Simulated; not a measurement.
# CsTlCl3: densities and their differences

For CsTlCl3 at its listed geometry, this session asks how the density differs from that of free atoms, which states sit where, where an added electron goes, how compression changes the bonding charge and how the density follows a moved atom.

Method: DFT PBE, scalar-relativistic, plane waves, PAW.

## (1) The starting structure

Symmetry: Fm-3m, No. 225, cubic system. The conventional cell has a = 11.172 Å, b = 11.172 Å, c = 11.172 Å, α = 90.00°, β = 90.00°, γ = 90.00°. Around Cs (site symmetry -43m) lie 12 Cl at 3.95 Å. Tl (site symmetry m-3m) has 6 Cl at 2.98 Å as nearest neighbours. Around Tl (site symmetry m-3m) lie 6 Cl at 2.61 Å. Cl (site symmetry 4mm) has 2 Tl at 2.61 to 2.98 Å as nearest neighbours.

Coordinates:

```cif
data_structure
_symmetry_space_group_name_H-M 'P 1'
_symmetry_Int_Tables_number 1
_cell_length_a 7.8995
_cell_length_b 7.8995
_cell_length_c 7.8995
_cell_angle_alpha 60.000
_cell_angle_beta 60.000
_cell_angle_gamma 60.000
_cell_volume 348.57
loop_
_atom_site_label
_atom_site_type_symbol
_atom_site_fract_x
_atom_site_fract_y
_atom_site_fract_z
_atom_site_occupancy
Cs1 Cs 0.75000 0.75000 0.75000 1
Cs2 Cs 0.25000 0.25000 0.25000 1
Tl1 Tl 0.50000 0.50000 0.50000 1
Tl2 Tl 0.00000 0.00000 0.00000 1
Cl1 Cl 0.76670 0.23330 0.23330 1
Cl2 Cl 0.23330 0.23330 0.76670 1
Cl3 Cl 0.23330 0.76670 0.76670 1
Cl4 Cl 0.23330 0.76670 0.23330 1
Cl5 Cl 0.76670 0.23330 0.76670 1
Cl6 Cl 0.76670 0.76670 0.23330 1
```

The structure comes from the Materials Project (structure only).

## (2) Ground state at the listed geometry

input.yaml reads:

```yaml
crystal:
  lattice:
    - [0.0, 5.58579629, 5.58579629]
    - [5.58579629, 0.0, 5.58579629]
    - [5.58579629, 5.58579629, 0.0]
  atoms:
    - { symbol: Cs, position: [0.75, 0.75, 0.75] }
    - { symbol: Cs, position: [0.25, 0.25, 0.25] }
    - { symbol: Tl, position: [0.5, 0.5, 0.5] }
    - { symbol: Tl, position: [0.0, 0.0, 0.0] }
    - { symbol: Cl, position: [0.76670057, 0.23329943, 0.23329943] }
    - { symbol: Cl, position: [0.23329943, 0.23329943, 0.76670057] }
    - { symbol: Cl, position: [0.23329943, 0.76670057, 0.76670057] }
    - { symbol: Cl, position: [0.23329943, 0.76670057, 0.23329943] }
    - { symbol: Cl, position: [0.76670057, 0.23329943, 0.76670057] }
    - { symbol: Cl, position: [0.76670057, 0.76670057, 0.23329943] }
basis:
  ecutwfc: 420
  fft_grid_basis: typed
kpoints:
  mp_grid: { grid: [4, 4, 4] }
hamiltonian:
  xc: pbe
  pseudopotentials: { kind: paw }
scf:
  occupations: { method: gaussian, width: 0.05 }
output:
  forces: true
  stress: true
  eigenvalues: true
  bader: true
  write_density: true
  volumetric_format: npy
  elf: true
```

The run is started by

```bash
$ dft run input.yaml --threads 2 --pin off --max-ram 4096MiB --backend cpu --events-out ev --progress --plain --runs-dir out
```

The program printed, shortened:

```text
Warning: RAYON_NUM_THREADS=2 ignored (pool sized by the plan → 2); use --threads N
[...]
Pseudopotentials: kind: paw
Pseudopotential: Cs, paw, valence charge 9, recommended cutoff 420 eV (normal), Cs.paw
Pseudopotential: Tl, paw, valence charge 13, recommended cutoff 420 eV (normal), Tl.paw
Pseudopotential: Cl, paw, valence charge 7, recommended cutoff 420 eV (normal), Cl.paw
Functional definition: PBE
[...]
Crystal: 10 atoms, lattice volume = 348.566 Å³
Basis set: ecut = 420 eV, 6855 PW (Γ), exchange–correlation on 108×108×108 points (8 copies of the dense FFT grid, shifted against one another)
Bands: 53, of which v1, the nominal top of the filled ones, is band 43 counted from 1 (42 counted from 0)
Symmetry: 48 space group operations
Space group: Fm-3m (ITA 225), of the structure as read, at distance tolerance 7.0e-5 Å
k-points: 8 of 64
[...]
SCF iter   1: F=—  HF=-40720.088794 eV  |F-HF|=—  |Δ(HF+E_count)|=         —  Δρ=1.08e-3  dr2=1.05e-2  ethr=1.77e-3  ⟨swp⟩=8.8  Hψ=2063  notcnv=0  defer=9
[...]
SCF iter   6: F=-40720.085795 eV  HF=-40720.085795 eV  |F-HF|=5.25e-8  |Δ(HF+E_count)|=   2.30e-7  Δρ=2.82e-6  dr2=3.10e-8  ethr=1.16e-10  ⟨swp⟩=15.4  Hψ=2363  notcnv=0
[...]
SCF converged after 6 iterations
Free energy (F): -40720.085795 eV
[...]
E sigma→0 (E₀):  -40720.085795 eV
Fermi energy:    3.537565 eV
[...]
--- Forces (eV/Å), atoms counted from 1 ---
  atom   1  Cs     0.00000000    -0.00000000    -0.00000000
  atom   2  Cs     0.00000000    -0.00000000     0.00000000
  atom   3  Tl     0.00000000     0.00000000     0.00000000
  atom   4  Tl     0.00000000     0.00000000     0.00000000
  atom   5  Cl     0.13968796     0.00000000    -0.00000000
  atom   6  Cl     0.00000000     0.00000000     0.13968796
  atom   7  Cl    -0.13968796    -0.00000000     0.00000000
  atom   8  Cl    -0.00000000     0.13968796     0.00000000
[...]
--- Stress (GPa, compression-positive) ---
        1.020634      -0.000000      -0.000000
        0.000000       1.020634       0.000000
        0.000000      -0.000000       1.020634
  P = ⅓ Tr σ = 1.0206 GPa (10.206 kbar)
--- Band table (eV; the first three rows and the last of 8) ---
[...]
--- Bader charges: 10 sites ---
  site symbol  charge [e]  shift [e]
     0     Cs      0.8949     0.0000
     1     Cs      0.8949     0.0000
     2     Tl      0.7554     0.0000
     3     Tl      1.2586     0.0021
     4     Cl     -0.6340     0.0003
     5     Cl     -0.6340     0.0003
     6     Cl     -0.6340     0.0003
     7     Cl     -0.6340     0.0003
     8     Cl     -0.6340     0.0003
     9     Cl     -0.6340     0.0003
  estimated error of the sums over rays = 3.0e-4 e
```

Run time: 48 s. Hardware: 2 threads of Arm Neoverse N1, shared host; peak memory 0.66 GiB.

## (3) Density, ELF and deformation density

The maps below are laid out on this run's own conventional cell (a, b, c = 11.172, 11.172, 11.172 Å).

Density in a lattice plane of the grid's cell (edges 11.17 and 11.17 Å, at 0.000 of the third edge), which holds Tl and Cl.

Ten even steps from '0' (0.00 e/Å³) to '9' (9.39 e/Å³):
```
320001100002320000110002
000000000000000000000000
000000000000000000000000
110000000000100000000001
010000000001010000000001
100000000001110000000000
000000000000000000000000
000000000000000000000000
320000110002320001100002
940001001004940010010004
320000110002320001100002
000000000000000000000000
000000000000000000000000
100000000001110000000000
010000000001010000000001
110000000000100000000001
000000000000000000000000
000000000000000000000000
320001100002320000110002
940010010004940001001004
```
Columns run along the first of these edges and rows up along the second, over one cell in 24 and 20 even steps from the bottom left corner. Atoms in the plane (fractional): Tl at (0.00, 0.50), Tl at (0.50, 0.00), Tl at (0.00, 0.00), Tl at (0.50, 0.50), Cl at (0.23, 0.00), Cl at (0.73, 0.50), Cl at (0.00, 0.23), Cl at (0.50, 0.73), Cl at (0.27, 0.50), Cl at (0.77, 0.00), Cl at (0.00, 0.77), Cl at (0.50, 0.27).

ELF in the same plane.

Values, 12 rows by 12 columns:
```
0.33 0.16 0.68 0.88 0.31 0.30 0.43 0.30 0.32 0.88 0.68 0.16
0.83 0.68 0.02 0.15 0.01 0.31 0.59 0.32 0.01 0.15 0.02 0.68
0.35 0.88 0.15 0.00 0.15 0.88 0.35 0.88 0.15 0.00 0.15 0.88
0.59 0.31 0.01 0.15 0.02 0.68 0.83 0.68 0.02 0.15 0.01 0.32
0.43 0.30 0.31 0.88 0.68 0.16 0.33 0.16 0.68 0.88 0.32 0.30
0.11 0.43 0.59 0.35 0.83 0.33 0.02 0.33 0.83 0.35 0.59 0.43
0.43 0.30 0.32 0.88 0.68 0.16 0.33 0.16 0.68 0.88 0.31 0.30
0.59 0.32 0.01 0.15 0.02 0.68 0.83 0.68 0.02 0.15 0.01 0.31
0.35 0.88 0.15 0.00 0.15 0.88 0.35 0.88 0.15 0.00 0.15 0.88
0.83 0.68 0.02 0.15 0.01 0.32 0.59 0.31 0.01 0.15 0.02 0.68
0.33 0.16 0.68 0.88 0.32 0.30 0.43 0.30 0.31 0.88 0.68 0.16
0.02 0.33 0.83 0.35 0.59 0.43 0.11 0.43 0.59 0.35 0.83 0.33
```
Columns run along the first of these edges and rows up along the second, over one cell in 12 and 12 even steps from the bottom left corner. Atoms in the plane (fractional): Tl at (0.00, 0.50), Tl at (0.50, 0.00), Tl at (0.00, 0.00), Tl at (0.50, 0.50), Cl at (0.23, 0.00), Cl at (0.73, 0.50), Cl at (0.00, 0.23), Cl at (0.50, 0.73), Cl at (0.27, 0.50), Cl at (0.77, 0.00), Cl at (0.00, 0.77), Cl at (0.50, 0.27).

Both are smooth fields of the valence electrons: close to the nuclei they are not physical.

Outside the cores ELF peaks at 0.89 in the shell around Cl, 0.8 Å from Cl.

The reference for the deformation density is the superposition of neutral spherical atoms (taken from a run stopped after its first cycle, not shown).

Deformation density: the crystal less neutral atoms. These are valence pseudo-densities (PAW): inside the atomic spheres they are not the true ones.

Deformation density in a lattice plane of the grid's cell (edges 7.90 and 7.90 Å, at 0.233 of the third edge), which holds Cs and Cl.

Ten even steps from '0' (-40.29 × 10⁻³ e/Å³) to '9' (61.05 × 10⁻³ e/Å³):
```
344555443333345555432112
356677754333345777664211
357547975433345798457532
346502676543334677303653
335643115543334552033654
334578844543323454369865
433457986543322344569875
433345666543322233456665
333333444443322223334444
333333333333333333333333
333333333333333443333333
333333333333344555544333
333433333333345654565433
333432233333345773278643
333332223333345797159864
433333223333334577305875
433333333333333456522665
433333344433333344566664
333333333333333333445554
333444333333334443333333
```
Columns run along the first of these edges and rows up along the second, over one cell in 24 and 20 even steps from the bottom left corner. Atoms in the plane (fractional): Cs at (0.25, 0.25), Cl at (0.77, 0.23), Cl at (0.23, 0.77), Cl at (0.77, 0.77).

**What does the deformation density say about the bonding?**

- Cl–Tl (2.61 Å): Δρ is +0.03 e/Å³ at the midpoint.
- Cl–Cs (3.95 Å): Δρ is about zero at the midpoint, with little build-up between the atoms.
- Cl–Tl (2.98 Å): Δρ is about zero at the midpoint: little charge gathers at the midpoint.
- Outside the cores the largest gain is 0.06 e/Å³, 1.0 Å from a Cl nucleus, and the largest loss 0.08 e/Å³, at the edge of the Tl core regions.
- The rearranged charge, half the integral of |Δρ|, is about 0.19 e an atom.
- Bader charges: Cs +0.90, Tl +0.76 to +1.26 and Cl −0.63 e.

## (4) Densities by energy window

The windows are set from the levels of the base run, in eV from its Fermi level.

input.yaml: that of step 2 with these lines changed.

```diff
@@ -26,9 +26,28 @@
   occupations: { method: gaussian, width: 0.05 }
+  n_extra_bands: 10
 output:
   forces: true
-  stress: true
+  stress: false
   eigenvalues: true
-  bader: true
-  write_density: true
+  bader: false
+  write_density: false
   volumetric_format: npy
-  elf: true
+  band_densities:
+    - { e_range: [-1.1, -0.49] }
+    - { e_range: [0.5, 1.11] }
+    - { e_range: [-5.75, -3.99] }
+    - { e_range: [-3.99, -2.25] }
+    - { e_range: [0.48, 2.26] }
+    - { e_range: [-5.76, -0.47] }
+    - { e_range: [-7.22, -6.43] }
+  dos:
+    e_range: [-30, 8]
+    de: 0.02
+    method: { smearing: { sigma: 0.03, scheme: gaussian } }
+    projected: { site_lists: { Cl: [Cl], Cs: [Cs], Tl: [Tl] } }
+checkpoint:
+  read: start.run
+  write: ck
+  compress: false
+  write_wavefunctions: false
+  write_every: 100000
```

The run is started by

```bash
$ dft run input.yaml --threads 2 --pin off --max-ram 4096MiB --backend cpu --events-out ev --progress --plain --runs-dir out
```

The program printed, shortened:

```text
Warning: RAYON_NUM_THREADS=2 ignored (pool sized by the plan → 2); use --threads N
scf.n_extra_bands = 10 over 43 filled bands (N_el = 86.0): the run solves 53 bands
[...]
Pseudopotentials: kind: paw
Pseudopotential: Cs, paw, valence charge 9, recommended cutoff 420 eV (normal), Cs.paw
Pseudopotential: Tl, paw, valence charge 13, recommended cutoff 420 eV (normal), Tl.paw
Pseudopotential: Cl, paw, valence charge 7, recommended cutoff 420 eV (normal), Cl.paw
Functional definition: PBE
[...]
Crystal: 10 atoms, lattice volume = 348.566 Å³
Basis set: ecut = 420 eV, 6855 PW (Γ), exchange–correlation on 108×108×108 points (8 copies of the dense FFT grid, shifted against one another)
Bands: 53, of which v1, the nominal top of the filled ones, is band 43 counted from 1 (42 counted from 0)
Symmetry: 48 space group operations
Space group: Fm-3m (ITA 225), of the structure as read, at distance tolerance 7.0e-5 Å
[...]
  atom   4  Tl     0.00000000    -0.00000000    -0.00000000
  atom   5  Cl     0.13969283     0.00000000    -0.00000000
  atom   6  Cl     0.00000000     0.00000000     0.13969283
  atom   7  Cl    -0.13969283    -0.00000000    -0.00000000
  atom   8  Cl    -0.00000000     0.13969283    -0.00000000
[...]
--- Band table (eV; the first three rows and the last of 8) ---
[...]
--- Band densities, each state counted as filled ---
  window                                       electrons  max residual (eV)  cut levels
  e_range: [-1.1, -0.49]                        1.031250             1.7e-6           0
  e_range: [0.5, 1.11]                          1.437500             3.2e-4           0
  e_range: [-5.75, -3.99]                       3.000000             2.2e-6           0
  e_range: [-3.99, -2.25]                      19.968750             1.5e-6           0
  e_range: [0.48, 2.26]                         2.000000             3.2e-4           0
  e_range: [-5.76, -0.47]                      36.000000             2.2e-6           0
  e_range: [-7.22, -6.43]                       2.000000             3.9e-7           0
```

Run time: 11 s. Hardware: 2 threads of Arm Neoverse N1, shared host; peak memory 0.65 GiB.

```
window (eV from the valence-band maximum)                               what it holds  electrons a cell                        main Löwdin character
                          −6.7 to −5.9 eV                   a separate group of bands              2.00                Cl 3p (45 %) and Tl 6s (45 %)
                           −5.3 to 0.0 eV                the whole upper valence band             36.00                                 Cl 3p (90 %)
                          −5.2 to −3.5 eV   the lower third of the upper valence band              3.00  Cl 3p (55 %), Tl 6s (35 %) and Tl 6p (10 %)
                          −3.5 to −1.8 eV  the middle third of the upper valence band             19.97                                 Cl 3p (90 %)
                           −0.6 to 0.0 eV                 the top of the valence band              1.03                Cl 3p (60 %) and Tl 6s (35 %)
                          +1.0 to +2.8 eV                   a separate group of bands              2.00  Cl 3p (45 %), Tl 6s (40 %) and Tl 6p (10 %)
                          +1.0 to +1.6 eV           the bottom of the conduction band              1.44  Cl 3p (45 %), Tl 6s (40 %) and Tl 6p (10 %)
```

Density of the top of the valence band, scaled to one electron a cell, in a lattice plane of the grid's cell (edges 7.90 and 7.90 Å, at 0.233 of the third edge), which holds Cs and Cl.

Ten even steps from ' ' (0 × 10⁻³ per Å³) to '@' (49.17 × 10⁻³ per Å³):
```
                                                
    ..::..                        ..::..        
  ..--++++..  ..              ....  ==**--..    
    ::**@@--::==::            ..==--..%%##--    
      ::==::::@@##::          ..==@@++..==--..  
        ..  ::%%%%--            ..++@@++        
              ::--::              ..::--..      
                                                
                                                
                                                
                                                
                                ....            
                              ..==**==..        
                              ..==@@@@++..      
                                ..::::::..      
                                  ..--++::      
                                  ..==%%##--    
                                    ..--==--..  
                                        ....    
                                                
```
Columns run along the first of these edges and rows up along the second, over one cell in 24 and 20 even steps from the bottom left corner. Atoms in the plane (fractional): Cs at (0.25, 0.25), Cl at (0.77, 0.23), Cl at (0.23, 0.77), Cl at (0.77, 0.77).

Löwdin projections on the PAW files' atomic orbitals give Cl 3p (60 %) and Tl 6s (35 %). In space (atomic cells sized by Bader volumes) the density divides as Cl about 70 %, Tl about 30 % and Cs little. It nearly vanishes midway along Cl–Cs contacts. 

## (5) Adding 1 electron a cell

A uniform background keeps the cell neutral, and the atoms stay fixed.

input.yaml: that of step 2 with these lines changed.

```diff
@@ -16,2 +16,3 @@
     - { symbol: Cl, position: [0.76670057, 0.76670057, 0.23329943] }
+total_charge: -1.0
 basis:
@@ -33,2 +34 @@
   volumetric_format: npy
-  elf: true
```

The run is started by

```bash
$ dft run input.yaml --threads 2 --pin off --max-ram 4096MiB --backend cpu --events-out ev --progress --plain --runs-dir out
```

The program printed, shortened:

```text
Warning: RAYON_NUM_THREADS=2 ignored (pool sized by the plan → 2); use --threads N
[...]
Pseudopotentials: kind: paw
Pseudopotential: Cs, paw, valence charge 9, recommended cutoff 420 eV (normal), Cs.paw
Pseudopotential: Tl, paw, valence charge 13, recommended cutoff 420 eV (normal), Tl.paw
Pseudopotential: Cl, paw, valence charge 7, recommended cutoff 420 eV (normal), Cl.paw
Functional definition: PBE
[...]
Crystal: 10 atoms, lattice volume = 348.566 Å³
Basis set: ecut = 420 eV, 6855 PW (Γ), exchange–correlation on 108×108×108 points (8 copies of the dense FFT grid, shifted against one another)
Bands: 54, of which v1, the nominal top of the filled ones, is band 44 counted from 1 (43 counted from 0)
Symmetry: 48 space group operations
Space group: Fm-3m (ITA 225), of the structure as read, at distance tolerance 7.0e-5 Å
k-points: 8 of 64
[...]
  atom   4  Tl     0.00000000    -0.00000000     0.00000000
  atom   5  Cl     1.15102567    -0.00000000     0.00000000
  atom   6  Cl    -0.00000000     0.00000000     1.15102567
  atom   7  Cl    -1.15102567     0.00000000    -0.00000000
  atom   8  Cl     0.00000000     1.15102567    -0.00000000
[...]
--- Stress (GPa, compression-positive) ---
        2.690408      -0.000000       0.000000
       -0.000000       2.690408       0.000000
        0.000000       0.000000       2.690408
  P = ⅓ Tr σ = 2.6904 GPa (26.904 kbar)
--- Band table (eV; the first three rows and the last of 8) ---
[...]
--- Bader charges: 10 sites ---
  site symbol  charge [e]  shift [e]
     0     Cs      0.8739     0.0000
     1     Cs      0.8739     0.0000
     2     Tl      0.6196     0.0000
     3     Tl      0.9480     0.0014
     4     Cl     -0.7192     0.0002
     5     Cl     -0.7192     0.0002
     6     Cl     -0.7192     0.0002
     7     Cl     -0.7192     0.0002
     8     Cl     -0.7192     0.0002
     9     Cl     -0.7192     0.0002
  estimated error of the sums over rays = 4.4e-4 e
```

It took 51 s on 2 threads of Arm Neoverse N1, shared host; peak memory 0.68 GiB.

Change of density for each electron added.

Density after less before, for each carrier, in a lattice plane of the grid's cell (edges 7.90 and 7.90 Å, at 0.233 of the third edge), which holds Cs and Cl.

Ten even steps from ' ' (-11.40 × 10⁻³ per Å³) to '@' (34.13 × 10⁻³ per Å³):
```
::::::--------::::::::::::::------::::::----==--
--::::------------::::::::------------::::--==--
--::::++##--..::----::::::----::..::****::::::--
::::::**@@--  ..----------------::  ::%%##--::::
::::::==##----++====----------====++==::**++::::
::::::----::  --++++==----------==++++    ----::
::::::::----::::--====------------====--..::----
::::::::::--------------------------------------
::::::::::::::--------------------------------::
::::::::::::::::::::::::----------------::::::::
::::::::::::::::::::::::::--------------::::::::
::::::::::::::::::::::::::----======------::::::
::::::::------::::::::::::------==++==------::::
::::::::--::::----::::::::----::::==++::::----::
::::::::--::::::--::::::::::----..  --    ::----
::::::::::--::::----::::::::--------==++==------
::::::::::::------::::::::::::::----++%%%%++----
::::::::::::::::::::::::::::::::::::::------::::
::::::::::::::::::::::::::::::::::::::::::::::::
::::::::::::::::::::::::::::::::::::::::::----::
```
Columns run along the first of these edges and rows up along the second, over one cell in 24 and 20 even steps from the bottom left corner. Atoms in the plane (fractional): Cs at (0.25, 0.25), Cl at (0.77, 0.23), Cl at (0.23, 0.77), Cl at (0.77, 0.77).

**Describe the change of density.**

In space (atomic cells sized by Bader volumes, not orbital character) the change of density that the added electron brings, screening included, divides as Cl about 65 %, Tl about 30 % and Cs about 10 %; this need not match the band edge's orbital character. Outside the cores it is densest at the edge of the Tl core regions. Screening moves a further 0.1 e the other way for each carrier.

(Continued in part 2 of 2.)
